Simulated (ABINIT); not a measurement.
An input for ABINIT 10.8.3 (patched build) (TiMo3):

The input run.abi:

```
ndtset 2

pp_dirpath "./"
pseudos "Mo.GGA_PBE-JTH.xml, Ti.GGA_PBE-JTH.xml"

structure "poscar:POSCAR"
natom 4
chkprim 0
chksymtnons 0
tolsym 1.0e-6

ecut 15.0
pawecutdg 30.0

ixc -116133

nstep 60

iomode 3
prteig 0
prtebands 0
prtwf 0

kptopt1 1
ngkpt1 7 7 7
nshiftk1 1
shiftk1 0.0 0.0 0.0
nband1 33
occopt1 6
tsmear1 0.136 eV
tolvrs1 1.0e-10
prtden1 1

positron2 1
ixcpositron2 11
kptopt2 0
nkpt2 1
kpt2 0.0 0.0 0.0
nband2 1
occopt2 2
occ2 1.0
posocc2 1.0
toldfe2 1.0e-7
nline2 10
nnsclo2 2
optforces2 0
optstress2 0
prtden2 0
```

The input POSCAR:

```
TiMo3
1.0
   -1.5826049850      2.2105175900      4.4750759100
    1.5826049850     -2.2105175900      4.4750759100
    1.5826049850      2.2105175900     -4.4750759100
Mo Ti
3 1
Direct
    0.0000000000      0.5000000000      0.5000000000  Mo
    0.2434091200      0.2434091200      0.0000000000  Mo
    0.7565908800      0.7565908800      0.0000000000  Mo
    0.5000000000      0.0000000000      0.5000000000  Ti
```

Potentials or basis: JTH PAW PBE v2.0.

The run is started by

```sh
$ abinit run.abi > log 2>&1
```

Question: How does this run end?

Answer: It printed:

run.abo:

```text
.Version 10.8.3 of ABINIT
 DATASET    1 : space group Im m m (# 71); Bravais oI (body-center ortho.)
================================================================================
 Values of the parameters that define the memory need for DATASET  1.
     intxc =       0    ionmov =       0      iscf =      17    lmnmax =      18
     lnmax =       6     mgfft =      36  mpssoang =       3    mqgrid =    3001
     natom =       4  nloc_mem =       2    nspden =       1   nspinor =       1
    nsppol =       1      nsym =       8    n1xccc =       1    ntypat =       2
    occopt =       6   xclevel =       2
       mpw =        1183          nfft =       46656          nkpt =          64
[... 378 lines left out ...]

--- !BeginCycle
iteration_state: {dtset: 2, }
solver: {iscf: 17, nstep: 60, nline: 10, wfoptalg: 10, }
tolerances: {toldfe: 1.00E-07, }
...

     iter   Etot(hartree)      deltaE(h)  residm     nres2

--- !ERROR
message: |
    Cannot find file: runi_DS2_DEN
...
```

Run time: the ABINIT run behind this (4 atoms in its input) lasted 3.7 min of wall time on one thread of Arm Neoverse V1. The host was shared, so the time is rough.
